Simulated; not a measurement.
# LaSi2Ru3: elastic constants, part 3 of 4

The task, for LaSi2Ru3: find the equilibrium cell, tighten the relaxation for response calculations and compute the elastic constants.

DFT PBE, scalar-relativistic, plane waves, PAW. The steps go on from the part before.

## 4. Relaxing to 0.001 eV/Å, with the smearing for a metal

Response functions are second derivatives at a minimum, so forces and stress are first brought close to zero on the mesh and occupations that the response runs use.

Input file input.yaml:

```yaml
crystal:
  lattice:
    - [5.6978383311, 0.0, 0.0]
    - [-2.8489191655, 4.9344727414, 0.0]
    - [0.0, 0.0, 3.5979816125]
  atoms:
    - { symbol: La, position: [0.0, 0.0, 0.0] }
    - { symbol: Si, position: [0.3333333333, 0.6666666667, 0.0] }
    - { symbol: Si, position: [0.6666666667, 0.3333333333, 0.0] }
    - { symbol: Ru, position: [0.0, 0.5, 0.5] }
    - { symbol: Ru, position: [0.5, 0.5, 0.5] }
    - { symbol: Ru, position: [0.5, 0.0, 0.5] }
basis:
  ecutwfc: 420
kpoints:
  mp_grid: { grid: [9, 9, 10] }
hamiltonian:
  xc: pbe
scf:
  occupations: { method: fermi_dirac, width: 0.15 }
output:
  forces: true
  stress: true
  eigenvalues: true
relax:
  adjacent_minimum: "off"
  f_tol: 0.001
  max_steps: 60
  cell: { stress_tol: 0.01 }
```

Launch:

```bash
dft run input.yaml --threads 2 --pin off --max-ram 5120MiB --backend cpu --events-out ev --progress --plain --runs-dir out
```

What it wrote:

```text
Warning: RAYON_NUM_THREADS=2 ignored (pool sized by the plan → 2); use --threads N
band count auto-derived: 42 (N_el = 67.0; filled up to band 34; 41 by the electrons, moments and atoms)
Engine: dft, x86_64-unknown-linux-gnu
Pseudopotentials: kind: paw
Pseudopotential: La, paw, valence charge 11, recommended cutoff 420 eV (normal), La.paw
Pseudopotential: Si, paw, valence charge 4, recommended cutoff 420 eV (normal), Si.paw
Pseudopotential: Ru, paw, valence charge 16, recommended cutoff 420 eV (normal), Ru.paw
Functional definition: PBE
  parameter kappa = 0.804
  parameter beta = 0.06672455060314922
  exchange = pbe_x(kappa = kappa, mu = beta*pi^2/3)
  correlation = pbe_c(beta = beta)
Crystal: 6 atoms, lattice volume = 101.160 Å³
Basis set: ecut = 420 eV, 1957 PW (Γ), exchange–correlation on 80×80×50 points (8 copies of the dense FFT grid, shifted against one another)
Bands: 42, of which v1, the nominal top of the filled ones, is band 34 counted from 1 (33 counted from 0)
Symmetry: 24 space group operations
Space group: P6/mmm (ITA 191), of the structure as read, at distance tolerance 4.7e-5 Å
k-points: 72 of 810
Non-local potential: La, projectors of the file, l = 0: 3, l = 1: 2, l = 2: 2, l = 3: 3
Non-local potential: Si, projectors of the file, l = 0: 2, l = 1: 2, l = 2: 2
Non-local potential: Ru, projectors of the file, l = 0: 3, l = 1: 2, l = 2: 2, l = 3: 1
PAW form: soft (Blöchl's): semilocal exchange-correlation on the pseudo side does not see the compensation charge
PAW one-centre angular grid: La, 590 points (default); XC on 64 Gauss nodes
PAW one-centre angular grid: Si, 110 points (default); XC on 64 Gauss nodes
PAW one-centre angular grid: Ru, 590 points (default); XC on 64 Gauss nodes
Initial density: superposition of atomic densities (neutral atoms: chi_scale 0, normalization atom), corrected by the library's trained network
Initial wavefunctions: pseudopotential atomic-orbital guess
Functional: x = pbe(κ = 0.804, μ = 0.2195149727645171), c = pbe(β = 0.06672455060314922)
SCF iter   1: F=—  HF=-25161.763895 eV  |F-HF|=—  |Δ(HF+E_count)|=         —  Δρ=5.55e-3  dr2=1.83e-2  ethr=1.77e-3  ⟨swp⟩=4.9  Hψ=10296  notcnv=0
preconditioner: auto → Kerker (q_TF=auto, 2.547 Å⁻¹)  [metal: Δε(μ)=0.002 eV  Ē_g=6.960 eV  σ=0.150 eV  W_gap=0.00  n_scr=32 (ndim 8)  ℏωp=23.6 eV  f_vac=0.000  D(μ)=5.11/eV (n_scr^D=44)]
SCF iter   2: F=—  HF=-25161.761275 eV  |F-HF|=—  |Δ(HF+E_count)|=   2.62e-3  Δρ=2.48e-3  dr2=5.33e-3  ethr=2.73e-5  ⟨swp⟩=2.0  Hψ=5306  notcnv=0
SCF iter   3: F=—  HF=-25161.760116 eV  |F-HF|=—  |Δ(HF+E_count)|=   1.16e-3  Δρ=6.38e-4  dr2=3.72e-4  ethr=7.96e-6  ⟨swp⟩=2.6  Hψ=4752  notcnv=0
SCF iter   4: F=—  HF=-25161.760050 eV  |F-HF|=—  |Δ(HF+E_count)|=   6.59e-5  Δρ=2.20e-4  dr2=5.95e-5  ethr=5.56e-7  ⟨swp⟩=2.3  Hψ=4860  notcnv=0
SCF iter   5: F=—  HF=-25161.760021 eV  |F-HF|=—  |Δ(HF+E_count)|=   2.86e-5  Δρ=7.06e-5  dr2=2.89e-6  ethr=8.87e-8  ⟨swp⟩=2.2  Hψ=4665  notcnv=0
SCF iter   6: F=—  HF=-25161.760021 eV  |F-HF|=—  |Δ(HF+E_count)|=   2.44e-8  Δρ=1.26e-5  dr2=1.16e-7  ethr=4.31e-9  ⟨swp⟩=2.0  Hψ=4564  notcnv=0
SCF iter   7: F=-25161.760021 eV  HF=-25161.760021 eV  |F-HF|=3.75e-9  |Δ(HF+E_count)|=   3.46e-9  Δρ=2.53e-6  dr2=8.27e-9  ethr=1.49e-10  ⟨swp⟩=6.3  Hψ=12142  notcnv=0
SCF 1 converged in 7 iterations: F = -25161.760021 eV  dr2 = 8.27e-9
relax step   1: F+E_penalty+E_count = -25161.76002126 eV  Δ(F+E_penalty+E_count) = +0.000e0 eV  max|allowed force component| = 5.551e-17 eV/Å  Δτ_max = 0.0000 Å  P = +0.398 GPa  Ω = 101.160 Å³  (7 SCF iters, dr2 threshold 1.00e-7 eV, accepted)
Crystal: 6 atoms, lattice volume = 101.434 Å³
Basis set: ecut = 420 eV, 1981 PW (Γ), exchange–correlation on 80×80×50 points (8 copies of the dense FFT grid, shifted against one another)
Initial density: handed on by an earlier stage of this run
Initial wavefunctions: those handed on with the density
iter 1 solved again at ethr=6.73e-7 eV; its pass at ethr=3.10e-3 eV (dr2=4.51e-4 eV) is discarded
SCF iter   1: F=—  HF=-25161.760412 eV  |F-HF|=—  |Δ(HF+E_count)|=         —  Δρ=5.00e-4  dr2=4.99e-4  ethr=6.73e-7  ⟨swp⟩=2.2  Hψ=14598  notcnv=0
preconditioner: auto → Kerker (q_TF=auto, 2.546 Å⁻¹)  [metal: Δε(μ)=0.010 eV  Ē_g=6.953 eV  σ=0.150 eV  W_gap=0.02  n_scr=32 (ndim 8)  ℏωp=23.6 eV  f_vac=0.000  D(μ)=5.09/eV (n_scr^D=44)]
SCF iter   2: F=—  HF=-25161.760336 eV  |F-HF|=—  |Δ(HF+E_count)|=   7.57e-5  Δρ=1.86e-4  dr2=6.43e-5  ethr=6.73e-7  ⟨swp⟩=1.4  Hψ=3158  notcnv=0
SCF iter   3: F=—  HF=-25161.760326 eV  |F-HF|=—  |Δ(HF+E_count)|=   1.02e-5  Δρ=4.66e-5  dr2=3.48e-6  ethr=9.60e-8  ⟨swp⟩=1.7  Hψ=3296  notcnv=0
iter 4 did not close the SCF: its close was put off for the readings that it lacked (scf_convergence_deferred on its scf_iter line)
SCF iter   4: F=-25161.760325 eV  HF=-25161.760325 eV  |F-HF|=6.43e-8  |Δ(HF+E_count)|=   5.10e-7  Δρ=1.08e-5  dr2=1.06e-7  ethr=5.19e-9  ⟨swp⟩=2.0  Hψ=4503  notcnv=0
iter 5 did not close the SCF: its close was put off for the readings that it lacked (scf_convergence_deferred on its scf_iter line)
SCF iter   5: F=-25161.760325 eV  HF=-25161.760325 eV  |F-HF|=1.45e-8  |Δ(HF+E_count)|=   2.72e-8  Δρ=3.11e-6  dr2=1.79e-8  ethr=1.57e-10  ⟨swp⟩=2.1  Hψ=5604  notcnv=0
SCF iter   6: F=-25161.760325 eV  HF=-25161.760325 eV  |F-HF|=2.00e-10  |Δ(HF+E_count)|=   1.93e-9  Δρ=4.98e-7  dr2=4.22e-10  ethr=2.67e-11  ⟨swp⟩=2.3  Hψ=8399  notcnv=0
SCF 2 converged in 6 iterations: F = -25161.760325 eV  dr2 = 4.22e-10
relax step   2: F+E_penalty+E_count = -25161.76032531 eV  Δ(F+E_penalty+E_count) = -3.041e-4 eV  max|allowed force component| = 1.542e-16 eV/Å  Δτ_max = 0.0000 Å  P = -0.072 GPa  Ω = 101.434 Å³  energy of the carried Pulay correction = -7.208e-5 eV  (6 SCF iters, dr2 threshold 6.00e-7 eV, accepted)
Crystal: 6 atoms, lattice volume = 101.393 Å³
iter 1 solved again at ethr=1.34e-7 eV; its pass at ethr=3.10e-3 eV (dr2=9.00e-5 eV) is discarded
SCF iter   1: F=—  HF=-25161.760480 eV  |F-HF|=—  |Δ(HF+E_count)|=         —  Δρ=2.72e-4  dr2=5.18e-5  ethr=1.34e-7  ⟨swp⟩=2.6  Hψ=14672  notcnv=0
preconditioner: auto → Kerker (q_TF=auto, 2.546 Å⁻¹)  [metal: Δε(μ)=0.003 eV  Ē_g=6.952 eV  σ=0.150 eV  W_gap=0.00  n_scr=26 (ndim 8)  ℏωp=23.6 eV  f_vac=0.000  D(μ)=5.11/eV (n_scr^D=44)]
SCF iter   2: F=—  HF=-25161.760454 eV  |F-HF|=—  |Δ(HF+E_count)|=   2.58e-5  Δρ=1.14e-4  dr2=7.66e-6  ethr=7.73e-8  ⟨swp⟩=1.3  Hψ=3431  notcnv=0
SCF iter   3: F=—  HF=-25161.760453 eV  |F-HF|=—  |Δ(HF+E_count)|=   1.21e-6  Δρ=2.77e-5  dr2=5.17e-7  ethr=1.14e-8  ⟨swp⟩=1.5  Hψ=3202  notcnv=0
iter 4 did not close the SCF: its close was put off for the readings that it lacked (scf_convergence_deferred on its scf_iter line)
SCF iter   4: F=-25161.760453 eV  HF=-25161.760453 eV  |F-HF|=1.79e-8  |Δ(HF+E_count)|=   4.54e-8  Δρ=5.79e-6  dr2=3.30e-8  ethr=7.71e-10  ⟨swp⟩=2.0  Hψ=4993  notcnv=0
iter 5 did not close the SCF: its close was put off for the readings that it lacked (scf_convergence_deferred on its scf_iter line)
SCF iter   5: F=-25161.760453 eV  HF=-25161.760453 eV  |F-HF|=7.49e-10  |Δ(HF+E_count)|=   4.17e-9  Δρ=1.56e-6  dr2=2.50e-9  ethr=4.92e-11  ⟨swp⟩=2.4  Hψ=4786  notcnv=0
SCF iter   6: F=-25161.760453 eV  HF=-25161.760453 eV  |F-HF|=8.00e-11  |Δ(HF+E_count)|=  1.96e-10  Δρ=3.86e-7  dr2=1.89e-10  ethr=3.73e-12  ⟨swp⟩=2.5  Hψ=9533  notcnv=0
SCF 3 converged in 6 iterations: F = -25161.760453 eV  dr2 = 1.89e-10
relax step   3: F+E_penalty+E_count = -25161.76045312 eV  Δ(F+E_penalty+E_count) = -1.278e-4 eV  max|allowed force component| = 3.547e-17 eV/Å  Δτ_max = 0.0000 Å  P = -0.018 GPa  Ω = 101.393 Å³  energy of the carried Pulay correction = -6.049e-5 eV  (6 SCF iters, dr2 threshold 5.22e-8 eV, accepted)
Crystal: 6 atoms, lattice volume = 101.377 Å³
iter 1 solved again at ethr=4.36e-8 eV; its pass at ethr=3.10e-3 eV (dr2=2.92e-5 eV) is discarded
SCF iter   1: F=—  HF=-25161.760494 eV  |F-HF|=—  |Δ(HF+E_count)|=         —  Δρ=1.56e-4  dr2=1.45e-5  ethr=4.36e-8  ⟨swp⟩=2.6  Hψ=14768  notcnv=0
preconditioner: auto → Kerker (q_TF=auto, 2.546 Å⁻¹)  [metal: Δε(μ)=0.002 eV  Ē_g=6.953 eV  σ=0.150 eV  W_gap=0.00  n_scr=26 (ndim 8)  ℏωp=23.6 eV  f_vac=0.000  D(μ)=5.12/eV (n_scr^D=44)]
SCF iter   2: F=—  HF=-25161.760480 eV  |F-HF|=—  |Δ(HF+E_count)|=   1.38e-5  Δρ=6.74e-5  dr2=2.39e-6  ethr=2.16e-8  ⟨swp⟩=1.4  Hψ=3508  notcnv=0
SCF iter   3: F=—  HF=-25161.760476 eV  |F-HF|=—  |Δ(HF+E_count)|=   4.15e-6  Δρ=1.52e-5  dr2=1.41e-7  ethr=3.56e-9  ⟨swp⟩=1.7  Hψ=3336  notcnv=0
SCF iter   4: F=—  HF=-25161.760476 eV  |F-HF|=—  |Δ(HF+E_count)|=   1.02e-8  Δρ=2.84e-6  dr2=7.92e-9  ethr=2.10e-10  ⟨swp⟩=2.1  Hψ=4824  notcnv=0
iter 5 did not close the SCF: its close was put off for the readings that it lacked (scf_convergence_deferred on its scf_iter line)
SCF iter   5: F=-25161.760476 eV  HF=-25161.760476 eV  |F-HF|=1.24e-10  |Δ(HF+E_count)|=  8.95e-10  Δρ=7.54e-7  dr2=5.99e-10  ethr=1.18e-11  ⟨swp⟩=2.4  Hψ=4955  notcnv=0
SCF iter   6: F=-25161.760476 eV  HF=-25161.760476 eV  |F-HF|=7.28e-12  |Δ(HF+E_count)|=  4.37e-11  Δρ=1.82e-7  dr2=4.42e-11  ethr=1.00e-12  ⟨swp⟩=2.6  Hψ=9629  notcnv=0
SCF 4 converged in 6 iterations: F = -25161.760476 eV  dr2 = 4.42e-11
relax step   4: F+E_penalty+E_count = -25161.76047581 eV  Δ(F+E_penalty+E_count) = -2.268e-5 eV  max|allowed force component| = 6.014e-17 eV/Å  Δτ_max = 0.0000 Å  P = +0.000 GPa  Ω = 101.377 Å³  energy of the carried Pulay correction = -5.583e-5 eV  (6 SCF iters, dr2 threshold 5.11e-9 eV, accepted)
Initial wavefunctions: pseudopotential atomic-orbital guess (no wavefunctions were taken with the density)
iter 1 solved again at ethr=3.77e-7 eV; its pass at ethr=3.10e-3 eV (dr2=2.53e-4 eV) is discarded
SCF iter   1: F=—  HF=-25161.760544 eV  |F-HF|=—  |Δ(HF+E_count)|=         —  Δρ=6.88e-6  dr2=6.74e-9  ethr=3.77e-7  ⟨swp⟩=3.3  Hψ=19299  notcnv=0
eigensolver tolerance schedule: the retry pair's looser diagonalisation over-reported the residual by 37522.58 of it (diagonalisation noise at an unbounded share of the residual, at the tolerance the schedule requests for it); recorded, not acted on — ethr = c·dr2/N_el stays at c = 1.0e-1
preconditioner: auto → Kerker (q_TF=auto, 2.546 Å⁻¹)  [metal: Δε(μ)=0.002 eV  Ē_g=6.953 eV  σ=0.150 eV  W_gap=0.00  n_scr=26 (ndim 8)  ℏωp=23.6 eV  f_vac=0.000  D(μ)=5.11/eV (n_scr^D=44)]
SCF iter   2: F=—  HF=-25161.760528 eV  |F-HF|=—  |Δ(HF+E_count)|=   1.57e-5  Δρ=3.35e-6  dr2=1.53e-9  ethr=1.01e-11  ⟨swp⟩=4.0  Hψ=8336  notcnv=0
SCF iter   3: F=—  HF=-25161.760528 eV  |F-HF|=—  |Δ(HF+E_count)|=   7.82e-9  Δρ=6.98e-7  dr2=1.15e-10  ethr=2.28e-12  ⟨swp⟩=2.5  Hψ=5497  notcnv=0
SCF iter   4: F=—  HF=-25161.760528 eV  |F-HF|=—  |Δ(HF+E_count)|=  2.91e-10  Δρ=1.78e-7  dr2=1.19e-11  ethr=1.00e-12  ⟨swp⟩=1.0  Hψ=3024  notcnv=0
iter 5 did not close the SCF: its close was put off for the readings that it lacked (scf_convergence_deferred on its scf_iter line)
SCF iter   5: F=-25161.760528 eV  HF=-25161.760528 eV  |F-HF|=0.00e0  |Δ(HF+E_count)|=  1.46e-11  Δρ=3.37e-8  dr2=1.20e-12  ethr=1.00e-12  ⟨swp⟩=1.0  Hψ=3024  notcnv=0
iter 6 did not close the SCF: its close was put off for the readings that it lacked (scf_convergence_deferred on its scf_iter line)
SCF iter   6: F=-25161.760528 eV  HF=-25161.760528 eV  |F-HF|=0.00e0  |Δ(HF+E_count)|=    0.00e0  Δρ=8.09e-9  dr2=8.49e-14  ethr=1.00e-12  ⟨swp⟩=1.0  Hψ=3024  notcnv=0
iter 7 did not close the SCF: its close was put off for the readings that it lacked (scf_convergence_deferred on its scf_iter line)
SCF iter   7: F=-25161.760528 eV  HF=-25161.760528 eV  |F-HF|=0.00e0  |Δ(HF+E_count)|=    0.00e0  Δρ=2.91e-9  dr2=1.14e-14  ethr=1.00e-12  ⟨swp⟩=1.0  Hψ=3024  notcnv=0
iter 8 did not close the SCF: its close was put off for the readings that it lacked (scf_convergence_deferred on its scf_iter line)
SCF iter   8: F=-25161.760528 eV  HF=-25161.760528 eV  |F-HF|=0.00e0  |Δ(HF+E_count)|=  7.28e-12  Δρ=1.01e-9  dr2=4.74e-16  ethr=1.00e-12  ⟨swp⟩=1.0  Hψ=3024  notcnv=0
SCF iter   9: F=-25161.760528 eV  HF=-25161.760528 eV  |F-HF|=0.00e0  |Δ(HF+E_count)|=  7.28e-12  Δρ=2.11e-10  dr2=1.94e-17  ethr=1.00e-12  ⟨swp⟩=3.1  Hψ=8120  notcnv=0
SCF 5 converged in 9 iterations: F = -25161.760528 eV  dr2 = 1.94e-17
relax step   5: F+E_penalty+E_count = -25161.76052838 eV  Δ(F+E_penalty+E_count) = -5.257e-5 eV  max|allowed force component| = 7.170e-17 eV/Å  Δτ_max = 0.0000 Å  P = -0.000 GPa  Ω = 101.377 Å³  stress off target by 9.90e-4 GPa  SCF on the basis re-selected at this cell (its energy is not comparable with the rows above)  (9 SCF iters)
basis re-selected at this cell: Δ(F+E_penalty+E_count) = -5.257e-5 eV, ΔP = -0.001 GPa vs the last step (what re-selecting the basis moved, of the pressure what is left beyond the Pulay correction that the steps carried, after the strain that the cell walked since its last selection, with what the two solves' SCF thresholds leave and, on support functions, any second-order correction that the steps lacked; it is no measure of the basis error at this ecutwfc). This SCF's stress stands 9.90e-4 GPa from its target on what of the cell is left free (relax.cell.stress_tol is 1.00e-2 GPa) and its largest allowed force component is 7.17e-17 eV/Å (relax.f_tol is 1.00e-3 eV/Å): within both
SCF converged after 9 iterations
Free energy (F): -25161.760528 eV
Harris-Foulkes:  -25161.760528 eV  (|F-HF|=0.00e0)
Internal energy: -25161.380743 eV  (E = F + TS)
E sigma→0 (E₀):  -25161.570636 eV
Entropy (-TS):   -0.379785 eV (-63.298 meV/atom)
Fermi energy:    15.922371 eV
--- Per-component energies (eV) ---
  E_band       = -388.114045
  E_kinetic    = 1827.985190
  E_local      = -5962.431226  (includes V_loc(G=0)·N_el)
  E_nonlocal   = 1180.115636
  E_hartree    = 2133.881645
  E_xc         = -825.310452
  E_vxc        = -963.939724  (∫ρ·V_xc dr)
  E_paw        = -16826.885469  (= ΣΔE_a)
  E_vpaw       = -737.606733  (= ΣTr[D̂ρ^β])
  E_aug_tail   = -0.000477  (compensation charges beyond the density's cutoff)
  E_ewald      = -6688.735589
  E_smearing   = -0.379785  (= −TS)
  E_closure    = 0.000000  (closes the sum)
  Σ components = -25161.760528   (vs F -25161.760528, Δ=0.00e0)
--- Forces (eV/Å), atoms counted from 1 ---
  atom   1  La    -0.00000000     0.00000000     0.00000000
  atom   2  Si    -0.00000000    -0.00000000     0.00000000
  atom   3  Si     0.00000000     0.00000000    -0.00000000
  atom   4  Ru     0.00000000    -0.00000000     0.00000000
  atom   5  Ru    -0.00000000    -0.00000000     0.00000000
  atom   6  Ru    -0.00000000    -0.00000000     0.00000000
  max |Σ_I F_I| component: 4.16e-17 eV/Å
--- Stress (GPa, compression-positive) ---
        0.000288      -0.000000      -0.000000
       -0.000000       0.000288       0.000000
       -0.000000       0.000000      -0.000990
  P = ⅓ Tr σ = -0.0001 GPa (-0.001 kbar)
--- Band table (eV; the first three rows and the last of 72) ---
  k-point 0: bands = ["-56.1462", "-56.1020", "-56.1020", "-26.6526", "-26.2961", "-26.2961", "-26.2258", "-26.1711", "-26.1711", "-25.9178", "-25.9178", "-25.7965", "-15.9881", "0.1962", "0.1962", "0.7154", "5.5241", "9.4214", "10.4150", "10.4150", "10.8358", "11.3277", "12.6281", "12.9477", "12.9477", "13.5855", "13.5855", "15.4459", "15.4459", "15.5796", "15.5796", "15.9523", "15.9523", "15.9822", "16.3975", "17.6603", "17.7787", "18.3743", "18.3743", "18.7025", "18.7025", "18.7391"]
  k-point 1: bands = ["-56.1461", "-56.1019", "-56.1019", "-26.6520", "-26.2959", "-26.2959", "-26.2291", "-26.1737", "-26.1737", "-25.9176", "-25.9176", "-25.7963", "-15.9784", "0.2054", "0.2054", "0.6031", "5.6572", "9.0360", "10.5612", "10.5612", "11.2591", "11.3263", "12.7760", "12.9840", "12.9840", "13.3881", "13.3881", "15.3635", "15.3635", "15.5922", "15.5922", "15.9145", "16.1243", "16.1601", "16.1601", "17.6618", "17.9458", "18.3827", "18.3827", "18.4931", "18.4931", "18.7751"]
  k-point 2: bands = ["-56.1458", "-56.1017", "-56.1017", "-26.6505", "-26.2955", "-26.2955", "-26.2376", "-26.1803", "-26.1803", "-25.9170", "-25.9170", "-25.7959", "-15.9526", "0.2296", "0.2296", "0.3226", "6.0446", "8.4425", "10.9846", "10.9846", "11.0025", "12.2175", "12.9900", "12.9900", "13.0822", "13.0822", "13.1329", "15.2237", "15.2237", "15.5707", "15.6252", "15.6252", "15.7488", "16.3681", "16.3681", "17.6659", "17.9588", "17.9588", "18.2749", "18.4894", "18.4894", "18.8590"]
  k-point 71: bands = ["-56.1230", "-56.1230", "-56.1011", "-26.4606", "-26.4606", "-26.2610", "-26.2287", "-26.2287", "-26.1979", "-25.9505", "-25.8677", "-25.8677", "-15.8853", "-0.3016", "0.2852", "0.2852", "7.9085", "7.9085", "10.8823", "10.8823", "11.6330", "12.8289", "12.8289", "13.3133", "13.3254", "13.3254", "13.4056", "14.9061", "14.9061", "15.1006", "15.1006", "15.2604", "15.2604", "15.4029", "15.7474", "15.9635", "17.1026", "18.6519", "18.6519", "18.6520", "18.6753", "18.9756"]
--- Relaxed structure (4 steps of the walk, 4 accepted, 1 SCFs on fresh bases) ---
  F+E_penalty+E_count = -25161.76052838 eV   max|allowed force component| = 7.170e-17 eV/Å   (the final SCF, on the basis selected at the relaxed cell)
  cell:  # Å, volume = 101.3768 Å³
    - [5.695237773700073, -2.8854357743351044e-11, 2.7407192770760513e-19]
    - [-2.847618886825048, 4.9322205926314195, -1.3703596385260023e-19]
    - [1.7306664371485488e-19, -1.487177546308994e-34, 3.608976846182199]
  atoms:
    - { symbol: La, position: [-4.861561139064855e-36, 1.3552120156269232e-37, -3.48490007986973e-38] }
    - { symbol: Si, position: [0.3333333333333333, 0.6666666666666667, 5.602854630238638e-35] }
    - { symbol: Si, position: [0.6666666666666667, 0.33333333333333337, -5.416677968589101e-35] }
    - { symbol: Ru, position: [-1.519397877596631e-20, 0.5000000000000001, 0.5000000000000001] }
    - { symbol: Ru, position: [0.5, 0.5, 0.5000000000000001] }
    - { symbol: Ru, position: [0.5000000000000001, 4.038079111017714e-28, 0.5000000000000001] }
```

Wall time 94 s (2 threads of AMD EPYC (Zen 3), shared host); peak memory 0.59 GiB.

The steps of the relaxation:

```
step  energy from step 1 (eV/cell)  largest force component (eV/Å)  pressure (GPa)  volume (Å³)
   1                        0.0000                          0.0000            0.40       101.16
   2                       -0.0003                          0.0000           -0.07       101.43
   3                       -0.0004                          0.0000           -0.02       101.39
   4                       -0.0005                          0.0000            0.00       101.38
   5                       -0.0005                          0.0000            0.00       101.38
```

Step 1 is the start. Step 5 repeats the geometry before it on a plane-wave basis chosen anew for that cell, so its energy need not be comparable with the rows above.

|  | before | after | change |
| --- | --- | --- | --- |
| a (Å) | 5.698 | 5.695 | 0.0 % |
| b (Å) | 5.698 | 5.695 | 0.0 % |
| c (Å) | 3.598 | 3.609 | +0.3 % |
| volume (Å³/atom) | 16.86 | 16.90 | +0.2 % |
| shortest distance (Å) | 2.438 | 2.441 | +0.1 % |
| space group (0.01 Å) | P6/mmm | P6/mmm | same |

Forces and stress were held to the start's 24 operations: a distortion of lower symmetry was not tested.

[end of part 3 of 4]
